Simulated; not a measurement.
# C₂H₆F₂Ge: single points with varied inputs, part 2 of 2

Gaussian basis; the settings change from run to run. Earlier steps stand in the parts before.

**9. wB97X/def2-mTZVPP**

in.yaml reads:

```yaml
crystal:
  periodic: [false, false, false]
  atoms:
    - {symbol: C, position_ang: [-1.558314, 0.465037, 0.527930]}
    - {symbol: Ge, position_ang: [0.155810, 0.441357, -0.350251]}
    - {symbol: C, position_ang: [1.388463, -1.016899, -0.097182]}
    - {symbol: F, position_ang: [-0.124615, 0.603496, -2.056386]}
    - {symbol: F, position_ang: [0.983222, 1.909020, 0.070675]}
    - {symbol: H, position_ang: [-2.088204, 1.374972, 0.246107]}
    - {symbol: H, position_ang: [-1.427396, 0.448689, 1.610484]}
    - {symbol: H, position_ang: [-2.148774, -0.400438, 0.225209]}
    - {symbol: H, position_ang: [1.660137, -1.102259, 0.955547]}
    - {symbol: H, position_ang: [2.287429, -0.826699, -0.683588]}
    - {symbol: H, position_ang: [0.937640, -1.953178, -0.428044]}
basis:
  gaussian: {orbitals: def2-mTZVPP}
hamiltonian: {xc: {name: wB97X}}
output: {forces: true}
```

Launch:

```sh
$ dft run in.yaml --threads 4 --pin off --events-out ev --progress --plain --max-ram 10444MiB
```

Output, cut to the lines that bear on the results:

```text
Functional definition: wB97X
  name "wB97X"
  cite "Chai & Head-Gordon, J. Chem. Phys. 128, 084106 (2008) doi:10.1063/1.2834918"
  cite "Becke, J. Chem. Phys. 107, 8554 (1997) doi:10.1063/1.475007"
[...]
  # The coefficients of nought are those of the uniform gas.
[...]
      + exact_x_lr(omega)
[...]
      + integral(e_c_pw_opposite_spin*poly(b97_u_opposite, 1, cos1, cos2, cos3, cos4))
1404 factors; integrals over basis functions are off by at most 1.3e-3 eV
335 factors; integrals over basis functions are off by at most 7.2e-6 eV
[...]
mean field -64129.45431847 eV, -2356.7139776985 hartree, gradient 3.4e-5 eV, S^2 0.000000; 0 other end points of the search recorded, 0 dependent functions left out
[...]
reference -64129.45429138 eV, -2356.7139767028 hartree; 34, 34 occupied and 118, 118 virtual orbitals, 1404 factors
Total energy: -64129.45429138 eV, -2356.7139767028 hartree
[...]
Atom 1 at     0.155810     0.441357    -0.350251 Å, force    -0.077898    -0.232119     0.183042 eV/Å
Atom 2 at     1.388463    -1.016899    -0.097182 Å, force    -0.038710     0.029665     0.001979 eV/Å
Atom 3 at    -0.124615     0.603496    -2.056386 Å, force    -0.044437     0.026515    -0.272334 eV/Å
Atom 4 at     0.983222     1.909020     0.070675 Å, force     0.132036     0.234481     0.066492 eV/Å
Atom 5 at    -2.088204     1.374972     0.246107 Å, force    -0.020082    -0.004855     0.013417 eV/Å
Atom 6 at    -1.427396     0.448689     1.610484 Å, force    -0.027136     0.005322     0.006593 eV/Å
Atom 7 at    -2.148774    -0.400438     0.225209 Å, force    -0.024438     0.008488     0.011816 eV/Å
Atom 8 at     1.660137    -1.102259     0.955547 Å, force     0.020918    -0.018903    -0.003631 eV/Å
Atom 9 at     2.287429    -0.826699    -0.683588 Å, force     0.011533    -0.020701     0.006763 eV/Å
Atom 10 at     0.937640    -1.953178    -0.428044 Å, force     0.023667    -0.015696     0.001550 eV/Å
Dipole moment:    -0.183003    -0.545279     0.429990 e Å
```

Wall time 3.7 s (4 threads of Intel Xeon Platinum 8488C, shared host); peak memory 0.51 GiB.

Largest force 0.306 eV/Å, dipole 3.45 D.

**10. wPBEh/def2-SVP**

This run has charge -1, multiplicity 2, atoms shaken by 0.03 Å, finite nuclei, a point charge of 2.00 e beside it, the search for lower states set to light.

in.yaml reads:

```yaml
crystal:
  periodic: [false, false, false]
  atoms:
    - {symbol: C, position_ang: [-1.590703, 0.430678, 0.547952]}
    - {symbol: Ge, position_ang: [0.151539, 0.409905, -0.384945]}
    - {symbol: C, position_ang: [1.373379, -0.987602, -0.095272]}
    - {symbol: F, position_ang: [-0.120566, 0.569240, -2.043201]}
    - {symbol: F, position_ang: [0.965352, 1.915050, 0.137028]}
    - {symbol: H, position_ang: [-2.069254, 1.366438, 0.245396]}
    - {symbol: H, position_ang: [-1.439412, 0.455134, 1.616558]}
    - {symbol: H, position_ang: [-2.119308, -0.415650, 0.209506]}
    - {symbol: H, position_ang: [1.603730, -1.139536, 0.940803]}
    - {symbol: H, position_ang: [2.329440, -0.837305, -0.694528]}
    - {symbol: H, position_ang: [0.871192, -1.953775, -0.393666]}
basis:
  gaussian: {orbitals: def2-SVP, nuclear_model: gaussian, point_charges: [{charge: 2.00, position_ang: [6.460, -0.237, 0.242]}]}
total_charge: -1
magnetization: {spin_polarized: true, initial_magnetization: 1}
hamiltonian: {xc: {name: wPBEh}}
scf: {lower_state_search: light}
```

Launched as before.

Output, cut to the lines that bear on the results:

```text
Functional definition: wPBEh
  name "wPBEh"
  cite "Heyd, Scuseria & Ernzerhof, J. Chem. Phys. 118, 8207 (2003) doi:10.1063/1.1564060"
  cite "Krukau, Vydrov, Izmaylov & Scuseria, J. Chem. Phys. 125, 224106 (2006) doi:10.1063/1.2404663"
  cite "Heyd & Scuseria, J. Chem. Phys. 120, 7274 (2004) doi:10.1063/1.1668634"
  cite "Ernzerhof & Perdew, J. Chem. Phys. 109, 3313 (1998) doi:10.1063/1.476928"
  cite "Perdew, Burke & Ernzerhof, Phys. Rev. Lett. 77, 3865 (1996) doi:10.1103/PhysRevLett.77.3865"
  parent pbe
[...]
1169 factors; integrals over basis functions are off by at most 1.5e-3 eV
97 factors; integrals over basis functions are off by at most 3.2e-7 eV
[...]
mean field -64101.67376892 eV, -2355.6930613329 hartree, gradient 2.3e-5 eV, S^2 0.751451; 1 other end points of the search recorded, 0 dependent functions left out
reference -64101.67381090 eV, -2355.6930628755 hartree; 35, 34 occupied and 83, 84 virtual orbitals, 1169 factors
Total energy: -64101.67381090 eV, -2355.6930628755 hartree
```

Run time: 3.1 s. Hardware: 4 threads of Intel Xeon Platinum 8488C, shared host.

⟨S²⟩ 0.751.

**11. All runs side by side**

```
                level  charge  multiplicity               geometry  functions  energy (eV)   time
   CCSD(T)/def2-mTZVP       0             1                relaxed        130   -64072.107   95 s
r2SCAN50/ANO-RCC-VTZP       0             1                 shaken        247   -64716.858  4.5 s
      HSE06/def2-TZVP       1             2  relaxed, point charge        208   -64101.879   15 s
          PBE0/STO-3G       0             1                 shaken         44   -63349.169  0.8 s
  r2SCAN0/aug-cc-pVDZ       0             1                relaxed        182   -64121.641  4.9 s
     HSE06/def2-TZVPP       0             1                relaxed        256   -64115.035  3.9 s
          wPBEh/6-31G       1             2                 scaled         77   -64088.010  2.7 s
    wB97X/def2-mTZVPP       0             1                relaxed        152   -64129.454  3.7 s
       wPBEh/def2-SVP      -1             2   shaken, point charge        118   -64101.674  3.1 s
```

**12. Outcome**

This closing draws on all 2 parts.

| quantity | value |
| --- | --- |
| runs | 9 |
| quickest | PBE0/STO-3G, 0.8 s |
| slowest | CCSD(T)/def2-mTZVP, 95 s |
| spread of total energies, same state and geometry | 57.3 eV |
| dipole, same state and geometry | 3.42 to 3.57 D |

**Reading.** CCSD(T)/def2-mTZVP took 118 times as long as PBE0/STO-3G. The jobs differ in tasks and options as well as level. The totals spread over 57 eV; they can't be compared across methods or bases. At the PBE0-D4/def2-TZVP geometry and in the same state, the sound runs without point charges leave forces up to 0.47 eV/Å (r2SCAN0/aug-cc-pVDZ), against 30.6 eV/Å where the atoms were moved. At that geometry and state the dipole changes by 4 % between the lowest and highest value.
